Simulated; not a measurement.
# RbMgF3: a F vacancy

What does a F vacancy do to the electrons of RbMgF3? The defect is relaxed in a supercell and its densities are compared with the perfect crystal's.

Method: DFT PBE, scalar-relativistic, plane waves, PAW.

**1. The structure to begin with**

It takes space group Pm-3m (No. 221, cubic). Conventional cell: a = 4.057 Å, b = 4.057 Å, c = 4.057 Å, α = 90.00°, β = 90.00°, γ = 90.00°. Around Rb (site symmetry m-3m) lie 12 F at 2.87 Å. Mg (site symmetry m-3m) is surrounded by 6 F at 2.03 Å. F (site symmetry 4/mmm) has 2 Mg at 2.03 Å and 4 Rb at 2.87 Å as nearest neighbours.

Coordinates:

```
CELL_PARAMETERS angstrom
8.11387 0.00000 0.00000
0.00000 8.11387 0.00000
0.00000 0.00000 8.11387
ATOMIC_POSITIONS crystal
Rb 0.00000 0.00000 0.00000
Rb 0.00000 0.00000 0.50000
Rb 0.00000 0.50000 0.00000
Rb 0.00000 0.50000 0.50000
Rb 0.50000 0.00000 0.00000
Rb 0.50000 0.00000 0.50000
Rb 0.50000 0.50000 0.00000
Rb 0.50000 0.50000 0.50000
Mg 0.25000 0.25000 0.25000
Mg 0.25000 0.25000 0.75000
Mg 0.25000 0.75000 0.25000
Mg 0.25000 0.75000 0.75000
Mg 0.75000 0.25000 0.25000
Mg 0.75000 0.25000 0.75000
Mg 0.75000 0.75000 0.25000
Mg 0.75000 0.75000 0.75000
F 0.00000 0.25000 0.25000
F 0.00000 0.25000 0.75000
F 0.00000 0.75000 0.25000
F 0.00000 0.75000 0.75000
F 0.50000 0.25000 0.25000
F 0.50000 0.25000 0.75000
F 0.50000 0.75000 0.25000
F 0.50000 0.75000 0.75000
F 0.25000 0.00000 0.25000
F 0.25000 0.00000 0.75000
F 0.25000 0.50000 0.25000
F 0.25000 0.50000 0.75000
F 0.75000 0.00000 0.25000
F 0.75000 0.00000 0.75000
F 0.75000 0.50000 0.25000
F 0.75000 0.50000 0.75000
F 0.25000 0.25000 0.00000
F 0.25000 0.25000 0.50000
F 0.25000 0.75000 0.00000
F 0.25000 0.75000 0.50000
F 0.75000 0.25000 0.00000
F 0.75000 0.25000 0.50000
F 0.75000 0.75000 0.00000
F 0.75000 0.75000 0.50000
```

The runs take a perfect supercell of 40 atoms; the defect goes to fractional position (0.000, 0.250, 0.250).

**2. The perfect supercell**

File input.yaml:

```yaml
crystal:
  lattice:
    - [8.113868, 0.0, 0.0]
    - [0.0, 8.113868, 0.0]
    - [0.0, 0.0, 8.113868]
  atoms:
    - { symbol: Rb, position: [0.0, 0.0, 0.0] }
    - { symbol: Rb, position: [0.0, 0.0, 0.5] }
    - { symbol: Rb, position: [0.0, 0.5, 0.0] }
    - { symbol: Rb, position: [0.0, 0.5, 0.5] }
    - { symbol: Rb, position: [0.5, 0.0, 0.0] }
    - { symbol: Rb, position: [0.5, 0.0, 0.5] }
    - { symbol: Rb, position: [0.5, 0.5, 0.0] }
    - { symbol: Rb, position: [0.5, 0.5, 0.5] }
    - { symbol: Mg, position: [0.25, 0.25, 0.25] }
    - { symbol: Mg, position: [0.25, 0.25, 0.75] }
    - { symbol: Mg, position: [0.25, 0.75, 0.25] }
    - { symbol: Mg, position: [0.25, 0.75, 0.75] }
    - { symbol: Mg, position: [0.75, 0.25, 0.25] }
    - { symbol: Mg, position: [0.75, 0.25, 0.75] }
    - { symbol: Mg, position: [0.75, 0.75, 0.25] }
    - { symbol: Mg, position: [0.75, 0.75, 0.75] }
    - { symbol: F, position: [0.0, 0.25, 0.25] }
    - { symbol: F, position: [0.0, 0.25, 0.75] }
    - { symbol: F, position: [0.0, 0.75, 0.25] }
    - { symbol: F, position: [0.0, 0.75, 0.75] }
    - { symbol: F, position: [0.5, 0.25, 0.25] }
    - { symbol: F, position: [0.5, 0.25, 0.75] }
    - { symbol: F, position: [0.5, 0.75, 0.25] }
    - { symbol: F, position: [0.5, 0.75, 0.75] }
    - { symbol: F, position: [0.25, 0.0, 0.25] }
    - { symbol: F, position: [0.25, 0.0, 0.75] }
    - { symbol: F, position: [0.25, 0.5, 0.25] }
    - { symbol: F, position: [0.25, 0.5, 0.75] }
    - { symbol: F, position: [0.75, 0.0, 0.25] }
    - { symbol: F, position: [0.75, 0.0, 0.75] }
    - { symbol: F, position: [0.75, 0.5, 0.25] }
    - { symbol: F, position: [0.75, 0.5, 0.75] }
    - { symbol: F, position: [0.25, 0.25, 0.0] }
    - { symbol: F, position: [0.25, 0.25, 0.5] }
    - { symbol: F, position: [0.25, 0.75, 0.0] }
    - { symbol: F, position: [0.25, 0.75, 0.5] }
    - { symbol: F, position: [0.75, 0.25, 0.0] }
    - { symbol: F, position: [0.75, 0.25, 0.5] }
    - { symbol: F, position: [0.75, 0.75, 0.0] }
    - { symbol: F, position: [0.75, 0.75, 0.5] }
basis:
  ecutwfc: 420
  fft_grid_basis: typed
kpoints:
  mp_grid: { grid: [2, 2, 2] }
hamiltonian:
  xc: pbe
scf:
  occupations: { method: gaussian, width: 0.05 }
output:
  forces: true
  stress: false
  eigenvalues: true
  bader: false
  write_density: true
  volumetric_format: npy
```

The run is started by

```console
> dft run input.yaml --threads 4 --pin off --max-ram 10240MiB --backend cpu --events-out ev --progress --plain --runs-dir out
```

Log, cut to the lines that bear on the results:

```text
Warning: RAYON_NUM_THREADS=4 ignored (pool sized by the plan → 4); use --threads N
[...]
Pseudopotentials: kind: paw
Pseudopotential: Rb, paw, valence charge 9, recommended cutoff 420 eV (normal), Rb.paw
Pseudopotential: Mg, paw, valence charge 10, recommended cutoff 420 eV (normal), Mg.paw
Pseudopotential: F, paw, valence charge 7, recommended cutoff 420 eV (normal), F.paw
Functional definition: PBE
[...]
Crystal: 40 atoms, lattice volume = 534.175 Å³
Basis set: ecut = 420 eV, 10395 PW (Γ), exchange–correlation on 120×120×120 points (8 copies of the dense FFT grid, shifted against one another)
Bands: 200, of which v1, the nominal top of the filled ones, is band 160 counted from 1 (159 counted from 0)
[...]
SCF iter   6: F=-60992.448948 eV  HF=-60992.448948 eV  |F-HF|=1.35e-8  |Δ(HF+E_count)|=   1.67e-6  Δρ=1.57e-6  dr2=6.46e-9  ethr=3.13e-11  ⟨swp⟩=11.8  Hψ=3576  notcnv=0
[...]
SCF converged after 6 iterations
Free energy (F): -60992.448948 eV
[...]
E sigma→0 (E₀):  -60992.448948 eV
Fermi energy:    6.957920 eV
[...]
--- Forces (eV/Å), atoms counted from 1 ---
  atom   1  Rb    -0.00000000    -0.00000000    -0.00000000
  atom   2  Rb    -0.00000000    -0.00000000    -0.00000000
  atom   3  Rb    -0.00000000    -0.00000000     0.00000000
  atom   4  Rb    -0.00000000    -0.00000000    -0.00000000
  atom   5  Rb    -0.00000000    -0.00000000     0.00000000
  atom   6  Rb    -0.00000000    -0.00000000     0.00000000
  atom   7  Rb    -0.00000000     0.00000000    -0.00000000
  atom   8  Rb    -0.00000000     0.00000000    -0.00000000
[...]
--- Band table (eV) ---
[...]
```

Wall time 3.5 s (4 threads of AMD EPYC 9R14 (Zen 4), shared host); peak memory 1.9 GiB.

**3. Relaxing the defect cell**

Atoms within 3.2 Å of the site are nudged at random by about 0.03 Å and given small starting moments, so that symmetry and spin can break.

File input.yaml:

```yaml
crystal:
  lattice:
    - [8.113868, 0.0, 0.0]
    - [0.0, 8.113868, 0.0]
    - [0.0, 0.0, 8.113868]
  atoms:
    - { symbol: Rb, position: [-0.0023575354, 0.0019915619, -0.0012939561], spin: 0.5 }
    - { symbol: Rb, position: [0.0030216684, 0.002490383, 0.4969252259], spin: 0.5 }
    - { symbol: Rb, position: [0.001397903, 0.5044694296, 0.0034244408], spin: 0.5 }
    - { symbol: Rb, position: [-0.0030205846, 0.5026580777, 0.504637332], spin: 0.5 }
    - { symbol: Rb, position: [0.5, 0.0, 0.0] }
    - { symbol: Rb, position: [0.5, 0.0, 0.5] }
    - { symbol: Rb, position: [0.5, 0.5, 0.0] }
    - { symbol: Rb, position: [0.5, 0.5, 0.5] }
    - { symbol: Mg, position: [0.2460289818, 0.2507505542, 0.248765894], spin: 0.5 }
    - { symbol: Mg, position: [0.25, 0.25, 0.75] }
    - { symbol: Mg, position: [0.25, 0.75, 0.25] }
    - { symbol: Mg, position: [0.25, 0.75, 0.75] }
    - { symbol: Mg, position: [0.7409542963, 0.2484069318, 0.2548576728], spin: 0.5 }
    - { symbol: Mg, position: [0.75, 0.25, 0.75] }
    - { symbol: Mg, position: [0.75, 0.75, 0.25] }
    - { symbol: Mg, position: [0.75, 0.75, 0.75] }
    - { symbol: F, position: [0.0, 0.25, 0.75] }
    - { symbol: F, position: [0.0, 0.75, 0.25] }
    - { symbol: F, position: [0.0, 0.75, 0.75] }
    - { symbol: F, position: [0.5, 0.25, 0.25] }
    - { symbol: F, position: [0.5, 0.25, 0.75] }
    - { symbol: F, position: [0.5, 0.75, 0.25] }
    - { symbol: F, position: [0.5, 0.75, 0.75] }
    - { symbol: F, position: [0.2489205412, -0.0033638247, 0.2476392174], spin: 0.5 }
    - { symbol: F, position: [0.25, 0.0, 0.75] }
    - { symbol: F, position: [0.2440229059, 0.4992431665, 0.2521918432], spin: 0.5 }
    - { symbol: F, position: [0.25, 0.5, 0.75] }
    - { symbol: F, position: [0.7533831001, 0.0018233807, 0.2498660737], spin: 0.5 }
    - { symbol: F, position: [0.75, 0.0, 0.75] }
    - { symbol: F, position: [0.7480265747, 0.5025287143, 0.2471931487], spin: 0.5 }
    - { symbol: F, position: [0.75, 0.5, 0.75] }
    - { symbol: F, position: [0.2458565928, 0.2453069132, 0.000623543], spin: 0.5 }
    - { symbol: F, position: [0.2510502049, 0.2548701373, 0.4976942862], spin: 0.5 }
    - { symbol: F, position: [0.25, 0.75, 0.0] }
    - { symbol: F, position: [0.25, 0.75, 0.5] }
    - { symbol: F, position: [0.747122641, 0.2526782078, -0.0011208881], spin: 0.5 }
    - { symbol: F, position: [0.7505452336, 0.2531604135, 0.4972710471], spin: 0.5 }
    - { symbol: F, position: [0.75, 0.75, 0.0] }
    - { symbol: F, position: [0.75, 0.75, 0.5] }
magnetization:
  spin_polarized: true
basis:
  ecutwfc: 420
  fft_grid_basis: typed
kpoints:
  mp_grid: { grid: [2, 2, 2] }
hamiltonian:
  xc: pbe
scf:
  occupations: { method: gaussian, width: 0.05 }
output:
  forces: true
  stress: false
  eigenvalues: false
  bader: false
  write_density: false
  volumetric_format: npy
  populations: true
relax:
  adjacent_minimum: "off"
  max_steps: 30
  f_tol: 0.05
```

The run is started by

```console
> dft run input.yaml --threads 4 --pin off --max-ram 10240MiB --backend cpu --events-out ev --progress --plain --runs-dir out
```

Log, cut to the lines that bear on the results:

```text
settings of this run that can trade accuracy for cost: output.eigenvalues: false. Do not mix this run's numbers with those of runs without the same settings; the input reference describes each key
Warning: RAYON_NUM_THREADS=4 ignored (pool sized by the plan → 4); use --threads N
[...]
[... 2 set-up lines as earlier in the session ...]
[...]
    30      F      7.7739     0.0009
    31      F      7.7762     0.0111
    32      F      7.7762     0.0111
    33      F      7.7739     0.0009
    34      F      7.7739     0.0009
    35      F      7.7762     0.0111
    36      F      7.7761     0.0111
    37      F      7.7739     0.0009
    38      F      7.7739     0.0009
  spilling = 0.005444 (of n_electrons = 313.000000)
settings of this run that can trade accuracy for cost: output.eigenvalues: false. Do not mix this run's numbers with those of runs without the same settings; the input reference describes each key
```

Wall time 58 s (4 threads of AMD EPYC 9R14 (Zen 4), shared host); peak memory 2.8 GiB.

| step | energy from step 1 (eV) | largest force component (eV/Å) |
| --- | --- | --- |
| 1 | 0.000 | 0.497 |
| 2 | -0.005 | 0.337 |
| 3 | -0.070 | 0.011 |
| 4 | -0.070 | 0.011 |

(Part 1 of 4 ends here.)
